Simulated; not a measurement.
# CH₃Cl₂MoNO: one molecule under many settings

How do the results and run time of CH₃Cl₂MoNO respond when the settings are drawn wide?

Program: an electronic-structure code, Gaussian basis. Level of theory: the settings change from run to run. These are calculated values, not measurements.

1 further run of the same task is left out (for a known fault of the program). Runs told in other sessions of the task aren't counted.

**1. The molecule**

An earlier PBE0-D4 in a triple-zeta def2 set relaxation fixed the geometry. Mo takes a core potential in def2 sets; no spin-orbit term is included.

SMILES `C[N]=[Mo](=[O])([Cl])[Cl]`, 9 atoms, charge 0, spin multiplicity 1.

Atoms are counted from 1 here; the program's logs count them from 0.

Bond lengths: C1–N2 1.417 Å, C1–H7 1.096 Å, C1–H8 1.094 Å, C1–H9 1.094 Å, N2–Mo3 1.712 Å, Mo3–O4 1.667 Å, Mo3–Cl5 2.265 Å, Mo3–Cl6 2.265 Å. Angles: N2–C1–H7 111.2°, N2–C1–H8 109.5°, N2–C1–H9 109.5°, H7–C1–H8 109.2°, H7–C1–H9 109.2°, H8–C1–H9 108.1°, C1–N2–Mo3 150.4°, N2–Mo3–O4 105.9°, N2–Mo3–Cl5 107.4°, N2–Mo3–Cl6 107.4°, O4–Mo3–Cl5 110.5°, O4–Mo3–Cl6 110.5°, Cl5–Mo3–Cl6 114.8°.

**2. B3LYP5/def2-SVP**

Set apart from the defaults: atoms shaken by 0.15 Å.

in.yaml

```yaml
crystal:
  periodic: [false, false, false]
  atoms:
    - {symbol: C, position_ang: [0.783556, -1.366966, 0.014912]}
    - {symbol: N, position_ang: [0.646743, 0.312688, 0.075132]}
    - {symbol: Mo, position_ang: [-0.763776, 1.389649, 0.106709]}
    - {symbol: O, position_ang: [-2.114168, -0.047308, -0.077203]}
    - {symbol: Cl, position_ang: [-0.621490, 2.785432, -1.771722]}
    - {symbol: Cl, position_ang: [-0.465449, 2.289900, 2.044946]}
    - {symbol: H, position_ang: [-0.376087, -2.119948, -0.218318]}
    - {symbol: H, position_ang: [1.529691, -1.264655, -0.854204]}
    - {symbol: H, position_ang: [1.738568, -1.462203, 0.977015]}
basis:
  gaussian: {orbitals: def2-SVP}
hamiltonian: {xc: {name: B3LYP5}}
output: {forces: true}
```

The run is started by

```sh
> dft run in.yaml --threads 4 --pin off --events-out ev --progress --plain --max-ram 11315MiB
```

What it wrote:

```text
Functional definition: B3LYP5
  name "B3LYP5"
  cite "Stephens, Devlin, Chabalowski & Frisch, J. Phys. Chem. 98, 11623 (1994) doi:10.1021/j100096a001"
  cite "Becke, Phys. Rev. A 38, 3098 (1988) doi:10.1103/PhysRevA.38.3098"
  cite "Lee, Yang & Parr, Phys. Rev. B 37, 785 (1988) doi:10.1103/PhysRevB.37.785"
  cite "Vosko, Wilk & Nusair, Can. J. Phys. 58, 1200 (1980) doi:10.1139/p80-159"
  parameter a0 = 0.2
  parameter ax = 0.72
  parameter ac = 0.81
  exchange = (1 - a0 - ax)*slater_x + ax*b88_x + a0*exact_x
  correlation = (1 - ac)*vwn5_c + ac*lyp_c
1221 factors; integrals over basis functions are off by at most 1.3e-3 eV
mean field evaluation 1: about -31485.9161 eV, gradient 9.7e1 eV
mean field evaluation 2: about -31141.9286 eV, gradient 3.0e2 eV
mean field evaluation 4: about -31479.5044 eV, gradient 1.2e2 eV
mean field evaluation 8: about -31505.7741 eV, gradient 1.6e1 eV
mean field evaluation 16: about -31506.4282 eV, gradient 4.4e-2 eV
mean field -31506.42816353 eV, -1157.8398791859 hartree, gradient 4.0e-5 eV, S^2 0.000000; 0 other end points of the search recorded, 0 dependent functions left out
the calculation of the forces begins
reference -31506.42847453 eV, -1157.8398906149 hartree; 36, 36 occupied and 88, 88 virtual orbitals, 1221 factors
Total energy: -31506.42847453 eV, -1157.8398906149 hartree
Atom 0 at     0.783556    -1.366966     0.014912 Å, force     2.190641     2.468809     0.485373 eV/Å
Atom 1 at     0.646743     0.312688     0.075132 Å, force    -2.505559    -1.826498    -0.035313 eV/Å
Atom 2 at    -0.763776     1.389649     0.106709 Å, force    -2.735646    -8.570640    -3.600482 eV/Å
Atom 3 at    -2.114168    -0.047308    -0.077203 Å, force     4.555950     5.849866     0.899943 eV/Å
Atom 4 at    -0.621490     2.785432    -1.771722 Å, force    -0.082740    -0.370026     0.690093 eV/Å
Atom 5 at    -0.465449     2.289900     2.044946 Å, force    -0.122609     1.318066     2.282602 eV/Å
Atom 6 at    -0.376087    -2.119948    -0.218318 Å, force     3.723679     2.780461     1.181732 eV/Å
Atom 7 at     1.529691    -1.264655    -0.854204 Å, force    -1.351771    -1.171011     0.517454 eV/Å
Atom 8 at     1.738568    -1.462203     0.977015 Å, force    -3.671945    -0.479026    -2.421402 eV/Å
Dipole moment:     0.474877    -0.289469     0.156120 e Å
```

Run time: 1.9 s. Hardware: 4 threads of Intel Xeon Platinum 8488C, shared host.

Largest force 9.690 eV/Å, dipole 2.77 D.

**3. SPW92/def2-mTZVP**

in.yaml

```yaml
crystal:
  periodic: [false, false, false]
  atoms:
    - {symbol: C, position_ang: [0.917238, -1.292312, -0.139602]}
    - {symbol: N, position_ang: [0.450323, 0.036117, 0.015171]}
    - {symbol: Mo, position_ang: [-0.838910, 1.156764, 0.121762]}
    - {symbol: O, position_ang: [-2.237218, 0.261559, -0.026402]}
    - {symbol: Cl, position_ang: [-0.631258, 2.593779, -1.616609]}
    - {symbol: Cl, position_ang: [-0.728725, 2.120774, 2.168378]}
    - {symbol: H, position_ang: [0.084079, -1.995711, -0.248553]}
    - {symbol: H, position_ang: [1.558359, -1.353544, -1.024493]}
    - {symbol: H, position_ang: [1.514610, -1.573825, 0.733149]}
basis:
  gaussian: {orbitals: def2-mTZVP}
hamiltonian: {xc: {name: SPW92}}
output: {forces: true}
```

The command is unchanged.

What it wrote:

```text
Functional definition: SPW92
  name "SPW92"
  cite "Dirac, Proc. Camb. Phil. Soc. 26, 376 (1930) doi:10.1017/S0305004100016108"
  cite "Slater, Phys. Rev. 81, 385 (1951) doi:10.1103/PhysRev.81.385"
  cite "Perdew & Wang, Phys. Rev. B 45, 13244 (1992) doi:10.1103/PhysRevB.45.13244"
  exchange = slater_x
  correlation = pw_c
1359 factors; their error is unknown
mean field evaluation 1: about -31386.4456 eV, gradient 1.1e2 eV
mean field evaluation 2: about -31018.9210 eV, gradient 3.5e2 eV
mean field evaluation 4: about -31386.0011 eV, gradient 1.2e2 eV
mean field evaluation 8: about -31411.0064 eV, gradient 7.7e0 eV
mean field evaluation 16: about -31411.0608 eV, gradient 5.9e-4 eV
mean field -31411.06080660 eV, -1154.3351934609 hartree, gradient 1.0e-5 eV, S^2 0.000000; 0 other end points of the search recorded, 0 dependent functions left out
the calculation of the forces begins
reference -31411.06086478 eV, -1154.3351955990 hartree; 36, 36 occupied and 112, 112 virtual orbitals, 1359 factors
Total energy: -31411.06086478 eV, -1154.3351955990 hartree
Atom 0 at     0.917238    -1.292312    -0.139602 Å, force    -0.233532     0.693966     0.081350 eV/Å
Atom 1 at     0.450323     0.036117     0.015171 Å, force     1.027869    -1.187578    -0.123974 eV/Å
Atom 2 at    -0.838910     1.156764     0.121762 Å, force     0.353391     1.740820     0.228026 eV/Å
Atom 3 at    -2.237218     0.261559    -0.026402 Å, force    -1.283175    -0.901348    -0.145752 eV/Å
Atom 4 at    -0.631258     2.593779    -1.616609 Å, force     0.005146     0.031747    -0.079050 eV/Å
Atom 5 at    -0.728725     2.120774     2.168378 Å, force     0.000093     0.011468     0.084480 eV/Å
Atom 6 at     0.084079    -1.995711    -0.248553 Å, force    -0.259466    -0.235089    -0.035780 eV/Å
Atom 7 at     1.558359    -1.353544    -1.024493 Å, force     0.201278    -0.044793    -0.261165 eV/Å
Atom 8 at     1.514610    -1.573825     0.733149 Å, force     0.188396    -0.109193     0.251865 eV/Å
Dipole moment:     0.417682    -0.531345    -0.055847 e Å
```

Run time: 0.95 s. Hardware: 4 threads of Intel Xeon Platinum 8488C, shared host.

Largest force 1.791 eV/Å, dipole 3.26 D.

**4. B97M-V/ANO-RCC-VTZP**

Options: atoms shaken by 0.15 Å, high accuracy.

in.yaml

```yaml
crystal:
  periodic: [false, false, false]
  atoms:
    - {symbol: C, position_ang: [0.850028, -1.315397, -0.169685]}
    - {symbol: N, position_ang: [0.356178, -0.100163, 0.008712]}
    - {symbol: Mo, position_ang: [-0.784009, 1.124723, 0.107092]}
    - {symbol: O, position_ang: [-2.240011, 0.438193, 0.034555]}
    - {symbol: Cl, position_ang: [-0.795781, 2.681065, -1.520638]}
    - {symbol: Cl, position_ang: [-0.771787, 2.081721, 2.174993]}
    - {symbol: H, position_ang: [0.015936, -1.932609, -0.014214]}
    - {symbol: H, position_ang: [1.343963, -1.365964, -1.022180]}
    - {symbol: H, position_ang: [1.825158, -1.685348, 0.585882]}
basis:
  gaussian: {orbitals: ANO-RCC-VTZP}
hamiltonian: {xc: {name: B97M-V}}
accuracy: high
output: {forces: true}
```

Launched as before.

What it wrote:

```text
Functional definition: B97M-V
  name "B97M-V"
  cite "Mardirossian & Head-Gordon, J. Chem. Phys. 142, 074111 (2015) doi:10.1063/1.4907719"
  cite "Becke, J. Chem. Phys. 107, 8554 (1997) doi:10.1063/1.475007"
  cite "Vydrov & Van Voorhis, J. Chem. Phys. 133, 244103 (2010) doi:10.1063/1.3521275"
  # Of w^i u^j: cxij and so on, Table III.
  parameter cx00 = 1.000
  parameter cx01 = 1.308
  parameter cx02 = 1.901
  parameter cx10 = 0.416
  parameter cx11 = 3.070
  parameter css00 = 1.000
  parameter css02 = -1.855
  parameter css10 = -5.668
  parameter css32 = -20.497
  parameter css42 = -20.364
  parameter cos00 = 1.000
  parameter cos01 = 1.573
  parameter cos03 = -6.298
  parameter cos10 = 2.535
  parameter cos32 = -6.427
  parameter b = 6.0
  parameter c = 0.01
  gx(w, u) = cx00 + cx01*u + cx02*u^2 + (cx10 + cx11*u)*w
  gss(w, u) = css00 + css02*u^2 + css10*w + (css32*w^3 + css42*w^4)*u^2
  gos(w, u) = cos00 + cos01*u + cos03*u^3 + cos10*w + cos32*w^3*u^2
  exchange = spin_sum(e_x_unif_s*gx(b97_w, b97_u_x))
  correlation = spin_sum(e_c_pw_mod_same_spin*gss(b97_w, b97_u_same))
      + integral(e_c_pw_mod_opposite_spin*gos(b97_w_opposite, b97_u_opposite)) + vv10(b, c)
5042 factors; integrals over basis functions are off by at most 4.7e-9 eV
mean field evaluation 1: about -139868.0342 eV, gradient 1.0e2 eV
mean field evaluation 2: about -139616.9241 eV, gradient 3.5e2 eV
mean field evaluation 4: about -139875.5083 eV, gradient 8.2e1 eV
mean field evaluation 8: about -139887.9191 eV, gradient 1.1e0 eV
mean field evaluation 16: about -139887.9326 eV, gradient 7.9e-4 eV
mean field -139887.93258109 eV, -5140.7867029088 hartree, gradient 1.2e-8 eV, S^2 0.000000; 0 other end points of the search recorded, 0 dependent functions left out
the calculation of the forces begins
reference -139887.93259211 eV, -5140.7867033138 hartree; 50, 50 occupied and 218, 218 virtual orbitals, 5042 factors
Total energy: -139887.93259211 eV, -5140.7867033138 hartree
Relativity: scalar
Atom 0 at     0.850028    -1.315397    -0.169685 Å, force     2.083471    -2.540165     4.978979 eV/Å
Atom 1 at     0.356178    -0.100163     0.008712 Å, force     1.580013     2.131765     0.398108 eV/Å
Atom 2 at    -0.784009     1.124723     0.107092 Å, force     0.518230     3.652259     1.323944 eV/Å
Atom 3 at    -2.240011     0.438193     0.034555 Å, force    -3.243856    -2.080716    -0.376698 eV/Å
Atom 4 at    -0.795781     2.681065    -1.520638 Å, force     0.390393     0.327951    -0.634712 eV/Å
Atom 5 at    -0.771787     2.081721     2.174993 Å, force     0.316487     0.034909     0.143732 eV/Å
Atom 6 at     0.015936    -1.932609    -0.014214 Å, force    -0.455458    -2.049630    -0.199801 eV/Å
Atom 7 at     1.343963    -1.365964    -1.022180 Å, force     1.648650    -0.720275    -4.297976 eV/Å
Atom 8 at     1.825158    -1.685348     0.585882 Å, force    -2.837930     1.243901    -1.335576 eV/Å
Dipole moment:     0.441643    -0.531847    -0.151984 e Å
```

It took 5.9 min on 4 threads of Intel Xeon Platinum 8488C, shared host; peak memory 3 GiB.

Largest force 5.965 eV/Å, dipole 3.40 D.

**5. rPW86-PBE/def2-SVPD**

Set apart from the defaults: atoms shaken by 0.15 Å, finite nuclei.

in.yaml

```yaml
crystal:
  periodic: [false, false, false]
  atoms:
    - {symbol: C, position_ang: [1.026739, -1.201077, -0.028580]}
    - {symbol: N, position_ang: [0.769656, -0.065914, -0.062289]}
    - {symbol: Mo, position_ang: [-0.878014, 0.935259, 0.399054]}
    - {symbol: O, position_ang: [-2.331690, 0.413133, 0.072023]}
    - {symbol: Cl, position_ang: [-0.593217, 2.714953, -1.680650]}
    - {symbol: Cl, position_ang: [-0.649822, 2.087284, 1.980480]}
    - {symbol: H, position_ang: [0.308315, -2.019474, -0.073377]}
    - {symbol: H, position_ang: [1.608138, -1.365271, -0.984622]}
    - {symbol: H, position_ang: [1.594158, -1.625891, 0.797963]}
basis:
  gaussian: {orbitals: def2-SVPD, nuclear_model: gaussian}
hamiltonian: {xc: {name: rPW86-PBE}}
```

The command is unchanged.

What it wrote:

```text
Functional definition: rPW86-PBE
  name "rPW86-PBE"
  cite "Murray, Lee & Langreth, J. Chem. Theory Comput. 5, 2754 (2009) doi:10.1021/ct900365q"
  cite "Perdew, Burke & Ernzerhof, Phys. Rev. Lett. 77, 3865 (1996) doi:10.1103/PhysRevLett.77.3865"
  parent pbe
  exchange = rpw86_x
  correlation = pbe_c
1579 factors; their error is unknown
mean field evaluation 1: about -31512.8786 eV, gradient 1.2e2 eV
mean field evaluation 2: about -31070.3811 eV, gradient 3.7e2 eV
mean field evaluation 4: about -31533.1923 eV, gradient 8.5e1 eV
mean field evaluation 8: about -31544.8581 eV, gradient 2.2e1 eV
mean field evaluation 16: about -31546.0735 eV, gradient 3.7e-2 eV
mean field -31546.07352807 eV, -1159.2968194599 hartree, gradient 5.6e-5 eV, S^2 0.000000; 1 other end points of the search recorded, 0 dependent functions left out
reference -31546.07366359 eV, -1159.2968244403 hartree; 36, 36 occupied and 139, 139 virtual orbitals, 1579 factors
Total energy: -31546.07366359 eV, -1159.2968244403 hartree
```

It took 4.9 s on 4 threads of Intel Xeon Platinum 8488C, shared host.

[end of part 1 of 2]
